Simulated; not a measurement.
# MoW: the cost of one run

Program: an electronic-structure code. These are calculated values, not measurements.

### 1 The system as given

Symmetry: Cmmm, No. 65, orthorhombic system. Conventional cell: a = 3.159 Å, b = 4.469 Å, c = 4.487 Å, α = 90.00°, β = 90.00°, γ = 90.00°. Around Mo (site symmetry mmm) lie 4 Mo at 2.74 Å and 4 W at 2.74 Å. Around W (site symmetry mmm) lie 4 W at 2.74 Å and 4 Mo at 2.74 Å.

Coordinates:

```xyz
2
Lattice="1.5793 -2.2343 0.0000 1.5793 2.2343 0.0000 0.0000 0.0000 4.4866" Properties=species:S:1:pos:R:3 pbc="T T T"
Mo    0.0000    0.0000    0.0000
W     1.5793    0.0000    2.2433
```

The structure comes from the Materials Project (structure only).

### 2 Another functional, on a distorted cell: r2SCAN

Against the listed cell: strain xx, yy, zz, yz, xz, xy = +2.4, +2.4, +2.4, +0.0, +0.0, +0.0 %.

File input.yaml:

```yaml
crystal:
  lattice:
    - [1.6171854848, -2.2879225754, 0.0]
    - [1.6171854848, 2.2879225754, 0.0]
    - [0.0, 0.0, 4.594272297]
  atoms:
    - { symbol: Mo, position: [0.0, 0.0, 0.0] }
    - { symbol: W, position: [0.5, 0.5, 0.5] }
basis:
  ecutwfc: 500
kpoints:
  mp_grid: { grid: [16, 16, 10] }
hamiltonian:
  xc: r2scan
scf:
  occupations: { method: gaussian, width: 0.1 }
output:
  forces: true
  stress: true
  eigenvalues: true
```

Launch:

```
> dft run input.yaml --threads 1 --pin off --max-ram 1331MiB --backend cpu --events-out ev --progress --plain --runs-dir out
```

**Question.** How long does this run take on 1 thread of an x86-64 CPU, shared host, and how much memory does it need?

About 56 s, with a peak of 0.65 GiB.
